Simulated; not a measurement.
**Sn in [Kr] 4d10 5s2 5p2: an all-electron calculation**

Wanted: eigenvalues, radial structure and energy terms of neutral tin.

Method: scalar-relativistic Kohn-Sham, AM05, spin-polarised, spherical densities, finite nucleus; open shells are filled with parallel spins first. Code: a radial shooting solver on a logarithmic mesh, Libxc functionals.

**1. The system**

* element: tin (Z = 50)
* charge: 0
* electrons: 50
* configuration: [Kr] 4d10 5s2 5p2
* nuclear rms radius: 4.6519 fm

Outer shells as boxes (Hund's rule):

Sn
```
[Kr] core
4d [↑↓][↑↓][↑↓][↑↓][↑↓]
5s [↑↓]
5p [↑ ][↑ ][  ]
```

**2. The run**

Input:

```text
Z 50
configuration [Kr] 4d10 5s2 5p2
relativity scalar-relativistic
functional am05,am05
spin polarised
nucleus finite rms 4.6519 fm
c 137.035999084
```

Launch:

```console
$ python run_ks.py task.json out
```

This one command runs every case of the session in turn.

Q: Predict the outcome of this run.

The runs gave:

```
                        quantity                   value
                    total energy     -6171.96125 hartree
exchange-correlation share of it                  2.59 %
                            −T/E                  1.0438
          highest occupied level        5p up, -4.123 eV
    most extended occupied level  5p up, <r> = 3.19 bohr
 radius at density 0.001 e/bohr³               4.71 bohr
    maxima of the radial density                       4
         ionisation energy, NIST         7.344 (exp.) eV
```

The radial density shows 4 maxima for 5 occupied principal shells; where shells overlap, one shows as a shoulder or not at all. −T/E is 1.044: with relativity the kinetic term as defined here no longer equals −E. The top level binds by 4.123 eV, 56 % of the NIST ionisation energy of 7.344 eV; the potential of a semilocal functional falls off too fast, so its top eigenvalue is too shallow. Open shells are spherical and high-spin; term and fine-structure splittings are not resolved. Spin-orbit splitting is averaged out at the scalar-relativistic level.

**Sources of the measured values.**

From NIST: ionisation energy of Sn 7.34392 eV.

Time and hardware: the run behind this needed 0.2 s (wall time) on one thread (processor not recorded).
